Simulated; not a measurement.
CdPbS2: the effect of functional

Crystal: CdPbS2.

```
Pb Cd S
1.0
     2.06612    1.19288    6.70974
    -2.06612    1.19288    6.70974
     0.00000   -2.38575    6.70974
Pb Cd S
1 1 2
Cartesian
  0.0000 0.0000 10.0646
  0.0000 0.0000 0.0000
  0.0000 0.0000 5.2079
  0.0000 0.0000 14.9213
```

The cell comes from a database or a generator and needn't be the stable form of this composition.

The cell isn't the ideal one: volume scaled by 1.04.

Alike in all runs:

| Property | Result |
| --- | --- |
| Program | unnamed code |
| Task | single point |
| Potentials or basis | all-electron LAPW, scalar-relativistic |
| Cutoff | 180 eV (chosen from the basis error) |
| Basis error allowed | 0.002 eV/atom |
| k mesh | 8 × 8 × 8 |
| Occupations | fermi-dirac, width 0.05 eV |
| Spin | no spin polarisation |

One run gave: gap on the mesh 0.84 eV; pressure -7.4 GPa. Which functional did it use?
A. r2SCAN
B. LDA
C. PBEsol

B.

| functional | gap on the mesh (eV) | pressure (GPa) |
| --- | --- | --- |
| LDA | 0.84 | -7.4 |
| PBEsol | 0.93 | -5.5 |
| r2SCAN | 1.33 | -3.8 |

Caveats: spin-orbit coupling is left out, which as a rule narrows the gap of such compounds by several tenths of an eV.

A k mesh can miss the band edges.

Wall time of the runs with 4 atoms in the input: LDA single point, 11 s; PBEsol single point, 12 s; r2SCAN single point, 14 s. They ran on 2 threads of Intel Xeon 6975P-C (Granite Rapids). Each time covers all that its run computed. The hosts were shared, and the program was a development build.
